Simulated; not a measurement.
# WSeS (P3m1): how the settings move a single-point run

Question: which choices in the input matter for WSeS (P3m1)?

Program: an electronic-structure code. Level of theory: reference: DFT PBE, spin-orbit coupling, plane waves, PAW. These are calculated values, not measurements.

3 further runs of the same task are left out: 2 that didn't finish, 1 set aside as unsound or not needed. Runs told in other sessions of the task aren't counted.

## 1. The system as given

The structure is trigonal, space group P3m1 (No. 156). Conventional cell: a = 3.250 Å, b = 3.250 Å, c = 23.211 Å, α = 90.00°, β = 90.00°, γ = 120.00°. S (site symmetry 3m) is surrounded by 3 W at 2.43 Å. Around Se (site symmetry 3m) lie 3 W at 2.54 Å. W (site symmetry 3m) is surrounded by 6 S at 2.43 Å. W (site symmetry 3m) has 6 Se at 2.54 Å in its first shell of neighbours.

As a file:

```
CELL_PARAMETERS angstrom
3.24979 0.00000 0.00000
-1.62489 2.81440 0.00000
0.00000 0.00000 23.21081
ATOMIC_POSITIONS crystal
S 0.33333 0.66667 0.07250
S 0.33333 0.66667 0.20606
Se 0.00000 0.00000 0.53608
Se 0.00000 0.00000 0.38910
W 0.00000 0.00000 0.13928
W 0.33333 0.66667 0.46259
```

## 2. The reference run

input.yaml reads:

```yaml
crystal:
  lattice:
    - [3.249787364, 0.0, 0.0]
    - [-1.624893682, 2.8143984141, 0.0]
    - [0.0, 0.0, 23.2108060739]
  atoms:
    - { symbol: S, position: [0.3333333333, 0.6666666667, 0.0724982118] }
    - { symbol: S, position: [0.3333333333, 0.6666666667, 0.2060591669] }
    - { symbol: Se, position: [0.0, 0.0, 0.536079022] }
    - { symbol: Se, position: [0.0, 0.0, 0.3891002198] }
    - { symbol: W, position: [0.0, 0.0, 0.1392753206], spin: 0.05, spin_axis: [0.0, 0.0, 1.0] }
    - { symbol: W, position: [0.3333333333, 0.6666666667, 0.462592049], spin: 0.05, spin_axis: [0.0, 0.0, 1.0] }
basis:
  ecutwfc: 420
  ecutrho_ratio: 4
kpoints:
  mp_grid: { grid: [8, 8, 1] }
  band_path:
    path:
      - [[0.0, 0.0, 0.0], [0.5, 0.0, 0.0], [0.33333333, 0.33333333, 0.0], [0.0, 0.0, 0.0], [0.0, 0.0, 0.5], [0.5, 0.0, 0.5], [0.33333333, 0.33333333, 0.5], [0.0, 0.0, 0.5]]
      - [[0.5, 0.0, 0.5], [0.5, 0.0, 0.0]]
      - [[0.33333333, 0.33333333, 0.5], [0.33333333, 0.33333333, 0.0]]
    npoints: 10
hamiltonian:
  xc: pbe
scf:
  occupations: { method: gaussian, width: 0.05 }
  lower_state_search: "off"
  n_extra_bands: 42
output:
  forces: true
  stress: true
  eigenvalues: true
  populations: true
  dos: { projected: true, de: 0.02, nscf_kmesh: { grid: [12, 12, 2] } }
  bader: false
  write_density: true
  write_potential: true
  elf: true
  volumetric_format: npy
magnetization:
  noncollinear: true
  spin_orbit: true
checkpoint:
  read: start.run
  write: ck
  compress: false
  write_wavefunctions: false
  write_every: 100000
```

Started as:

```console
dft run input.yaml --threads 4 --pin off --max-ram 7168MiB --backend cpu --events-out ev --progress --plain --runs-dir out
```

The main lines of its log:

```text
[...]
Basis set: ecut = 420 eV, 4229 PW (Γ), exchange–correlation on 48×48×320 points (8 copies of the dense FFT grid, shifted against one another)
[...]
Magnetic group: BNS 156.51 (UNI 1281), of the structure as read, at distance tolerance 6.0e-5 Å
k-points: 15 of 64 (time reversal used)
[...]
SCF iter   1: F=—  HF=-33565.559360 eV  |F-HF|=—  |Δ(HF+E_count)|=         —  Δρ=1.80e-6  dr2=2.70e-9  dr2_m=2.09e-12  ethr=8.68e-7  |M|=3.96e-8 ∫|m|=5.29e-6 μB  |m|>n=5.2e-3 m-floor=5.2e-3 τ_xc=3.0e-13 mc-row=5.2e-3  β_m=0.30  ⟨swp⟩=6.8  Hψ=15537  notcnv=0  d
[...]
preconditioner: auto → Resta (q_TF=auto, 2.278 Å⁻¹)  ε∞=2.7  [insulator: Δε(μ)=0.923 eV  Ē_g=11.741 eV  σ=0.050 eV  W_gap=1.00  n_scr=34 (ndim 8)  ℏωp=15.3 eV  f_vac=0.451  D(μ)=0.00/eV (n_scr^D=0)  ε∞_Penn≈2.7  vacuum switching on, ρ_ref=1.0e-2 e/Å³]
[...]
SCF iter   2: F=—  HF=-33565.559268 eV  |F-HF|=—  |Δ(HF+E_count)|=   9.24e-5  Δρ=6.37e-7  dr2=1.08e-9  dr2_m=1.54e-13  ethr=3.75e-12  |M|=3.15e-10 ∫|m|=2.62e-7 μB  |m|>n=2.4e-3 m-floor=2.4e-3 τ_xc=3.6e-12 mc-row=2.4e-3  β_m=0.26  ⟨swp⟩=21.2  Hψ=14680  notcnv=0
[...]
SCF iter   3: F=-33565.559268 eV  HF=-33565.559268 eV  |F-HF|=6.71e-9  |Δ(HF+E_count)|=  2.62e-10  Δρ=4.49e-7  dr2=2.89e-10  dr2_m=9.88e-14  ethr=1.50e-12  |M|=2.66e-10 ∫|m|=2.14e-7 μB  |m|>n=0.0e0 m-floor=0.0e0 τ_xc=2.2e-14 mc-row=0.0e0  β_m=0.33  ⟨swp⟩=6.3  
SCF iter   4: F=-33565.559268 eV  HF=-33565.559268 eV  |F-HF|=3.14e-9  |Δ(HF+E_count)|=   3.65e-9  Δρ=3.05e-7  dr2=1.02e-10  dr2_m=5.11e-14  ethr=1.00e-12  |M|=2.00e-10 ∫|m|=1.61e-7 μB  |m|>n=0.0e0 m-floor=0.0e0 τ_xc=1.2e-14 mc-row=0.0e0  ⟨swp⟩=6.0  Hψ=6783  n
[...]
SCF converged after 4 iterations
[...]
Magnetization: |M| = 0.0000 μB,  M = (-0.0000, -0.0000, +0.0000) μB
[...]
Free energy (F): -33565.559268 eV
[...]
E sigma→0 (E₀):  -33565.559268 eV
Fermi energy:    4.804419 eV
[...]
  P = ⅓ Tr σ = 0.0089 GPa (0.089 kbar)
[...]
```

Run time: 7.4 min. Hardware: 4 threads of Arm Neoverse V1, shared host; peak memory 3.1 GiB.

## 3. Variant: ecutrho_ratio 12, lower_state_search left out

input.yaml reads:

```yaml
crystal:
  lattice:
    - [3.249787363987, 0.0, 0.0]
    - [-1.624893681994, 2.814398414111, 0.0]
    - [0.0, 0.0, 23.2108060739]
  atoms:
    - { symbol: S, position: [0.3333333333333, 0.6666666666667, 0.0724982118] }
    - { symbol: S, position: [0.3333333333333, 0.6666666666667, 0.2060591669] }
    - { symbol: Se, position: [0.0, -3.700743415525e-17, 0.536079022] }
    - { symbol: Se, position: [0.0, -3.700743415525e-17, 0.3891002198] }
    - { symbol: W, position: [0.0, -3.700743415525e-17, 0.1392753206], spin: 2.0, spin_axis: [0.0, 0.0, 1.0] }
    - { symbol: W, position: [0.3333333333333, 0.6666666666667, 0.462592049], spin: 2.0, spin_axis: [0.0, 0.0, 1.0] }
basis:
  ecutwfc: 420
  ecutrho_ratio: 12
kpoints:
  mp_grid: { grid: [8, 8, 1] }
hamiltonian:
  xc: pbe
scf:
  occupations: { method: gaussian, width: 0.05 }
output:
  forces: true
  stress: true
magnetization:
  noncollinear: true
  spin_orbit: true
```

Started as:

```console
dft run input.yaml --threads 4 --pin off --max-ram 7168MiB --backend cpu --events-out ev --progress --plain --runs-dir out
```

Standard output, cut to the lines that bear on the results:

```text
Warning: output.stress: scf.convergence.dr2_threshold = 1e-7 eV (the SCF's general default) is looser than the 6e-10 eV advised for a printed stress (1e-10 eV for each atom of the cell: 6). What an SCF threshold leaves in a stress goes as its square root, and in the free energy as the [...]
Warning: RAYON_NUM_THREADS=4 ignored (pool sized by the plan → 4); use --threads N
[...]
Pseudopotentials: kind: paw_fr
Pseudopotential: S, paw_fr, valence charge 6, recommended cutoff 420 eV (normal), S.paw#standard-fr
Pseudopotential: Se, paw_fr, valence charge 16, recommended cutoff 420 eV (normal), Se.paw#standard-fr
Pseudopotential: W, paw_fr, valence charge 14, recommended cutoff 420 eV (normal), W.paw#standard-fr
Functional definition: PBE
[...]
Crystal: 6 atoms, lattice volume = 212.291 Å³
Basis set: ecut = 420 eV, 4229 PW (Γ), exchange–correlation on 80×80×540 points (8 copies of the dense FFT grid, shifted against one another)
Bands: 88, of which v1, the nominal top of the filled ones, is band 72 counted from 1 (71 counted from 0)
Symmetry: 3 space group operations + 3 with time reversal
Magnetic group: BNS 156.51 (UNI 1281), of the structure as read, at distance tolerance 6.0e-5 Å
k-points: 15 of 64 (time reversal used)
Projection manifold: j_resolved (fully-relativistic pseudo-atomic orbitals)
[...]
Starting moments: Σ|m| = 4 μB on 2 of 6 sites
[...]
SCF iter   1: F=—  HF=-33565.329149 eV  |F-HF|=—  |Δ(HF+E_count)|=         —  Δρ=7.27e-2  dr2=2.59e0  dr2_m=2.57e0  ethr=3.10e-3  |M|=9.35e-3 ∫|m|=8.82e-1 μB  |m|>n=5.6e-2 m-floor=5.6e-2 τ_xc=4.4e-15 mc-row=5.6e-2  β_m=0.30  ⟨swp⟩=9.3  Hψ=6992  notcnv=0
[...]
SCF iter  15: F=-33565.559249 eV  HF=-33565.559249 eV  |F-HF|=4.12e-9  |Δ(HF+E_count)|=  6.98e-10  Δρ=5.34e-7  dr2=4.79e-9  dr2_m=5.29e-11  ethr=1.71e-11  |M|=4.94e-8 ∫|m|=1.29e-5 μB  |m|>n=0.0e0 m-floor=0.0e0 τ_xc=6.7e-12 mc-row=0.0e0  ⟨swp⟩=3.7  Hψ=3564  notcnv=0
WARN: the starting moments were not kept: the SCF closed with an absolute magnetisation of 1.2e-5 μB, where they sum to 4 μB in size (2 sites). That is at most 0.1 of that sum. Measured as dr2_m measures the in/out step, that magnetisation stands 9.5e-12 eV from none, at or under the [...]
SCF converged after 15 iterations
Magnetization: |M| = 0.0000 μB,  M = (+0.0000, -0.0000, -0.0000) μB
Absolute magnetization: 0.0000 μB (∫|m|, with the PAW one-centre terms)
  site 0: m = (-0.0000, -0.0000, +0.0000) μB, |m| = 0.0000 μB  (R = 1.00 Å)
  site 1: m = (+0.0000, +0.0000, +0.0000) μB, |m| = 0.0000 μB  (R = 1.00 Å)
  site 2: m = (+0.0000, +0.0000, +0.0000) μB, |m| = 0.0000 μB  (R = 1.05 Å)
  site 3: m = (-0.0000, -0.0000, +0.0000) μB, |m| = 0.0000 μB  (R = 1.05 Å)
  site 4: m = (+0.0000, +0.0000, -0.0000) μB, |m| = 0.0000 μB  (R = 1.00 Å)
  site 5: m = (-0.0000, +0.0000, -0.0000) μB, |m| = 0.0000 μB  (R = 1.05 Å)
Free energy (F): -33565.559249 eV
[...]
E sigma→0 (E₀):  -33565.559249 eV
Fermi energy:    4.804396 eV
[...]
--- Forces (eV/Å), atoms counted from 1 ---
  atom   1  S      0.00000000     0.00000000     0.00491849
  atom   2  S      0.00000000     0.00000000    -0.00527429
  atom   3  Se     0.00000000    -0.00000000    -0.00541562
  atom   4  Se    -0.00000000    -0.00000000     0.00566994
  atom   5  W     -0.00000000    -0.00000000    -0.00016004
  atom   6  W      0.00000000     0.00000000     0.00026901
[...]
--- Stress (GPa, compression-positive) ---
        0.025079       0.000000      -0.000000
       -0.000000       0.025079       0.000000
       -0.000000       0.000000      -0.023334
  P = ⅓ Tr σ = 0.0089 GPa (0.089 kbar)
```

It took 55 s on 4 threads of Arm Neoverse V1, shared host; peak memory 2.5 GiB.

Changing the numerical grids and search for lower states leaves the energy as it was (0.0 meV/atom).

## 4. Changing settings: mp_grid.grid [10, 10, 1], occupations.method tetrahedron, mixing.algorithm anderson, mixing.beta 0.7, mixing.ndim 8, width left out, lower_state_search left out

input.yaml reads:

```yaml
crystal:
  lattice:
    - [3.249787363987, 0.0, 0.0]
    - [-1.624893681994, 2.814398414111, 0.0]
    - [0.0, 0.0, 23.2108060739]
  atoms:
    - { symbol: S, position: [0.3333333333333, 0.6666666666667, 0.0724982118] }
    - { symbol: S, position: [0.3333333333333, 0.6666666666667, 0.2060591669] }
    - { symbol: Se, position: [0.0, -3.700743415525e-17, 0.536079022] }
    - { symbol: Se, position: [0.0, -3.700743415525e-17, 0.3891002198] }
    - { symbol: W, position: [0.0, -3.700743415525e-17, 0.1392753206], spin: 2.0, spin_axis: [0.0, 0.0, 1.0] }
    - { symbol: W, position: [0.3333333333333, 0.6666666666667, 0.462592049], spin: 2.0, spin_axis: [0.0, 0.0, 1.0] }
basis:
  ecutwfc: 420
  ecutrho_ratio: 4
kpoints:
  mp_grid: { grid: [10, 10, 1] }
hamiltonian:
  xc: pbe
scf:
  occupations: { method: tetrahedron }
  mixing: { algorithm: anderson, beta: 0.7, ndim: 8 }
output:
  forces: true
  stress: true
magnetization:
  noncollinear: true
  spin_orbit: true
```

Started as:

```console
dft run input.yaml --threads 4 --pin off --max-ram 7168MiB --backend cpu --events-out ev --progress --plain --runs-dir out
```

Standard output, cut to the lines that bear on the results:

```text
Warning: output.forces, output.stress, relax.cell or npt_langevin: where a Kohn–Sham band that disperses or a degenerate level is filled in part under the method tetrahedron, the forces or the stress that this run publishes need not agree with its energy (scf.occupations.method in the [...]
Warning: output.stress: scf.convergence.dr2_threshold = 1e-7 eV (the SCF's general default) is looser than the 6e-10 eV advised for a printed stress (1e-10 eV for each atom of the cell: 6). What an SCF threshold leaves in a stress goes as its square root, and in the free energy as the [...]
Warning: RAYON_NUM_THREADS=4 ignored (pool sized by the plan → 4); use --threads N
[...]
[... 5 set-up lines as earlier in the session ...]
[...]
Crystal: 6 atoms, lattice volume = 212.291 Å³
Basis set: ecut = 420 eV, 4229 PW (Γ), exchange–correlation on 48×48×320 points (8 copies of the dense FFT grid, shifted against one another)
[...]
WARN: the starting moments were not kept: the SCF closed with an absolute magnetisation of 8.4e-6 μB, where they sum to 4 μB in size (2 sites). That is at most 0.1 of that sum. Measured as dr2_m measures the in/out step, that magnetisation stands 3.2e-12 eV from none, at or under the [...]
Magnetization: |M| = 0.0000 μB,  M = (+0.0000, +0.0000, +0.0000) μB
Absolute magnetization: 0.0000 μB (∫|m|, with the PAW one-centre terms)
  site 0: m = (-0.0000, -0.0000, +0.0000) μB, |m| = 0.0000 μB  (R = 1.00 Å)
  site 1: m = (+0.0000, +0.0000, +0.0000) μB, |m| = 0.0000 μB  (R = 1.00 Å)
  site 2: m = (+0.0000, +0.0000, +0.0000) μB, |m| = 0.0000 μB  (R = 1.05 Å)
  site 3: m = (-0.0000, -0.0000, +0.0000) μB, |m| = 0.0000 μB  (R = 1.05 Å)
  site 4: m = (-0.0000, +0.0000, -0.0000) μB, |m| = 0.0000 μB  (R = 1.00 Å)
  site 5: m = (-0.0000, -0.0000, -0.0000) μB, |m| = 0.0000 μB  (R = 1.05 Å)
Free energy (F): -33565.559763 eV
[...]
E sigma→0 (E₀):  -33565.559763 eV
Fermi energy:    4.373565 eV
[...]
--- Forces (eV/Å), atoms counted from 1 ---
  atom   1  S      0.00000000     0.00000000     0.00561653
  atom   2  S      0.00000000     0.00000000    -0.00595493
  atom   3  Se    -0.00000000    -0.00000000    -0.00567846
  atom   4  Se    -0.00000000    -0.00000000     0.00592097
  atom   5  W      0.00000000    -0.00000000    -0.00018116
  atom   6  W      0.00000000     0.00000000     0.00027356
[...]
--- Stress (GPa, compression-positive) ---
        0.024138      -0.000000      -0.000000
       -0.000000       0.024138       0.000000
       -0.000000       0.000000      -0.025567
  P = ⅓ Tr σ = 0.0076 GPa (0.076 kbar)
--- Band table (eV; the first three rows and the last of 22) ---
[...]
```

Run time: 72 s. Hardware: 4 threads of Arm Neoverse V1, shared host; peak memory 2.1 GiB.

Changing the k-point mesh, smearing, mixing and search for lower states moves the energy by -0.1 meV/atom (σ→0 values), and the gap on the mesh goes from 0.92 to 0.84 eV. A gap read on a mesh depends on which points the mesh holds, and a coarse mesh shifts the density too.

## 5. Changing settings: xc_grid 4, lower_state_search left out

input.yaml reads:

```yaml
crystal:
  lattice:
    - [3.249787363987, 0.0, 0.0]
    - [-1.624893681994, 2.814398414111, 0.0]
    - [0.0, 0.0, 23.2108060739]
  atoms:
    - { symbol: S, position: [0.3333333333333, 0.6666666666667, 0.0724982118] }
    - { symbol: S, position: [0.3333333333333, 0.6666666666667, 0.2060591669] }
    - { symbol: Se, position: [0.0, -3.700743415525e-17, 0.536079022] }
    - { symbol: Se, position: [0.0, -3.700743415525e-17, 0.3891002198] }
    - { symbol: W, position: [0.0, -3.700743415525e-17, 0.1392753206], spin: 2.0, spin_axis: [0.0, 0.0, 1.0] }
    - { symbol: W, position: [0.3333333333333, 0.6666666666667, 0.462592049], spin: 2.0, spin_axis: [0.0, 0.0, 1.0] }
basis:
  ecutwfc: 420
  ecutrho_ratio: 4
  xc_grid: 4
kpoints:
  mp_grid: { grid: [8, 8, 1] }
hamiltonian:
  xc: pbe
scf:
  occupations: { method: gaussian, width: 0.05 }
output:
  forces: true
  stress: true
  write_density: true
  write_potential: true
  elf: true
  volumetric_format: npy
magnetization:
  noncollinear: true
  spin_orbit: true
```

Started as:

```console
dft run input.yaml --threads 4 --pin off --max-ram 7168MiB --backend cpu --events-out ev --progress --plain --runs-dir out
```

Standard output, cut to the lines that bear on the results:

```text
Warning: output.stress: scf.convergence.dr2_threshold = 1e-7 eV (the SCF's general default) is looser than the 6e-10 eV advised for a printed stress (1e-10 eV for each atom of the cell: 6). What an SCF threshold leaves in a stress goes as its square root, and in the free energy as the [...]
Warning: RAYON_NUM_THREADS=4 ignored (pool sized by the plan → 4); use --threads N
[...]
[... 5 set-up lines as earlier in the session ...]
[...]
Crystal: 6 atoms, lattice volume = 212.291 Å³
Basis set: ecut = 420 eV, 4229 PW (Γ), exchange–correlation on 96×96×640 points (64 copies of the dense FFT grid, shifted against one another)
Bands: 88, of which v1, the nominal top of the filled ones, is band 72 counted from 1 (71 counted from 0)
[... 1 set-up line as earlier in the session ...]
Magnetic group: BNS 156.51 (UNI 1281), of the structure as read, at distance tolerance 6.0e-5 Å
k-points: 15 of 64 (time reversal used)
Projection manifold: j_resolved (fully-relativistic pseudo-atomic orbitals)
[...]
WARN: the starting moments were not kept: the SCF closed with an absolute magnetisation of 1.3e-5 μB, where they sum to 4 μB in size (2 sites). That is at most 0.1 of that sum. Measured as dr2_m measures the in/out step, that magnetisation stands 9.8e-12 eV from none, at or under the [...]
WARN: The output density's exchange-correlation potential varies sharply where the density is thin. Do not read a vacuum level from v_tot or v_xc, or from such a field of the output density. On a cell that repeats whose density bears no net charge and no dipole along the vacuum's axis use [...]
SCF converged after 15 iterations
Magnetization: |M| = 0.0000 μB,  M = (+0.0000, +0.0000, -0.0000) μB
Absolute magnetization: 0.0000 μB (∫|m|, with the PAW one-centre terms)
  site 0: m = (-0.0000, -0.0000, +0.0000) μB, |m| = 0.0000 μB  (R = 1.00 Å)
  site 1: m = (+0.0000, +0.0000, +0.0000) μB, |m| = 0.0000 μB  (R = 1.00 Å)
  site 2: m = (+0.0000, +0.0000, +0.0000) μB, |m| = 0.0000 μB  (R = 1.05 Å)
  site 3: m = (-0.0000, -0.0000, +0.0000) μB, |m| = 0.0000 μB  (R = 1.05 Å)
  site 4: m = (+0.0000, +0.0000, -0.0000) μB, |m| = 0.0000 μB  (R = 1.00 Å)
  site 5: m = (+0.0000, -0.0000, -0.0000) μB, |m| = 0.0000 μB  (R = 1.05 Å)
Free energy (F): -33565.559277 eV
[...]
E sigma→0 (E₀):  -33565.559277 eV
Fermi energy:    4.804394 eV
[...]
--- Forces (eV/Å), atoms counted from 1 ---
  atom   1  S      0.00000000     0.00000000     0.00491777
  atom   2  S      0.00000000     0.00000000    -0.00527357
  atom   3  Se     0.00000000    -0.00000000    -0.00541270
  atom   4  Se     0.00000000    -0.00000000     0.00566714
  atom   5  W     -0.00000000    -0.00000000    -0.00016143
  atom   6  W      0.00000000     0.00000000     0.00027284
[...]
--- Stress (GPa, compression-positive) ---
        0.025084      -0.000000      -0.000000
       -0.000000       0.025084       0.000000
       -0.000000       0.000000      -0.023335
  P = ⅓ Tr σ = 0.0089 GPa (0.089 kbar)
--- Band table (eV; the first three rows and the last of 15) ---
[...]
```

It took 77 s on 4 threads of Arm Neoverse V1, shared host; peak memory 2.1 GiB.

Changing the numerical grids and search for lower states hardly moves the energy: 0.0 meV/atom.

## 6. Changing settings: ecutwfc 800 eV, mp_grid.grid [3, 3, 1], lower_state_search left out

input.yaml reads:

```yaml
crystal:
  lattice:
    - [3.249787363987, 0.0, 0.0]
    - [-1.624893681994, 2.814398414111, 0.0]
    - [0.0, 0.0, 23.2108060739]
  atoms:
    - { symbol: S, position: [0.3333333333333, 0.6666666666667, 0.0724982118] }
    - { symbol: S, position: [0.3333333333333, 0.6666666666667, 0.2060591669] }
    - { symbol: Se, position: [0.0, -3.700743415525e-17, 0.536079022] }
    - { symbol: Se, position: [0.0, -3.700743415525e-17, 0.3891002198] }
    - { symbol: W, position: [0.0, -3.700743415525e-17, 0.1392753206], spin: 2.0, spin_axis: [0.0, 0.0, 1.0] }
    - { symbol: W, position: [0.3333333333333, 0.6666666666667, 0.462592049], spin: 2.0, spin_axis: [0.0, 0.0, 1.0] }
basis:
  ecutwfc: "800 eV"
  ecutrho_ratio: 4
kpoints:
  mp_grid: { grid: [3, 3, 1] }
hamiltonian:
  xc: pbe
scf:
  occupations: { method: gaussian, width: 0.05 }
output:
  forces: true
  stress: true
magnetization:
  noncollinear: true
  spin_orbit: true
```

Started as:

```console
dft run input.yaml --threads 4 --pin off --max-ram 7168MiB --backend cpu --events-out ev --progress --plain --runs-dir out
```

Standard output, cut to the lines that bear on the results:

```text
Warning: output.stress: scf.convergence.dr2_threshold = 1e-7 eV (the SCF's general default) is looser than the 6e-10 eV advised for a printed stress (1e-10 eV for each atom of the cell: 6). What an SCF threshold leaves in a stress goes as its square root, and in the free energy as the [...]
Warning: RAYON_NUM_THREADS=4 ignored (pool sized by the plan → 4); use --threads N
[...]
[... 5 set-up lines as earlier in the session ...]
[...]
Crystal: 6 atoms, lattice volume = 212.291 Å³
Basis set: ecut = 800 eV, 10901 PW (Γ), exchange–correlation on 60×60×432 points (8 copies of the dense FFT grid, shifted against one another)
Bands: 88, of which v1, the nominal top of the filled ones, is band 72 counted from 1 (71 counted from 0)
[... 1 set-up line as earlier in the session ...]
[...]
WARN: the starting moments were not kept: the SCF closed with an absolute magnetisation of 1.5e-5 μB, where they sum to 4 μB in size (2 sites). That is at most 0.1 of that sum. Measured as dr2_m measures the in/out step, that magnetisation stands 1.0e-11 eV from none, at or under the [...]
SCF converged after 17 iterations
Magnetization: |M| = 0.0000 μB,  M = (+0.0000, -0.0000, +0.0000) μB
Absolute magnetization: 0.0000 μB (∫|m|, with the PAW one-centre terms)
  site 0: m = (-0.0000, -0.0000, +0.0000) μB, |m| = 0.0000 μB  (R = 1.00 Å)
  site 1: m = (+0.0000, +0.0000, +0.0000) μB, |m| = 0.0000 μB  (R = 1.00 Å)
  site 2: m = (+0.0000, +0.0000, +0.0000) μB, |m| = 0.0000 μB  (R = 1.05 Å)
  site 3: m = (-0.0000, -0.0000, +0.0000) μB, |m| = 0.0000 μB  (R = 1.05 Å)
  site 4: m = (-0.0000, +0.0000, -0.0000) μB, |m| = 0.0000 μB  (R = 1.00 Å)
  site 5: m = (+0.0000, +0.0000, -0.0000) μB, |m| = 0.0000 μB  (R = 1.05 Å)
Free energy (F): -33565.505593 eV
[...]
E sigma→0 (E₀):  -33565.505593 eV
Fermi energy:    4.833599 eV
[...]
--- Forces (eV/Å), atoms counted from 1 ---
  atom   1  S     -0.00000000     0.00000000     0.14970469
  atom   2  S      0.00000000     0.00000000    -0.15089258
  atom   3  Se     0.00000000    -0.00000000    -0.23679392
  atom   4  Se    -0.00000000     0.00000000     0.23672250
  atom   5  W     -0.00000000    -0.00000000    -0.00576214
  atom   6  W      0.00000000     0.00000000     0.00701353
[...]
--- Stress (GPa, compression-positive) ---
        0.352830       0.000000      -0.000000
        0.000000       0.352830       0.000000
       -0.000000       0.000000      -0.921886
  P = ⅓ Tr σ = -0.0721 GPa (-0.721 kbar)
```

It took 40 s on 4 threads of Arm Neoverse V1, shared host; peak memory 3 GiB.

Changing the cutoff, k-point mesh and search for lower states moves the energy by +8.9 meV/atom, and the gap on the mesh goes from 0.92 to 0.44 eV and the largest force goes from 0.01 to 0.24 eV/Å. A gap read on a mesh depends on which points the mesh holds, and a coarse mesh shifts the density too.

[end of part 1 of 2]
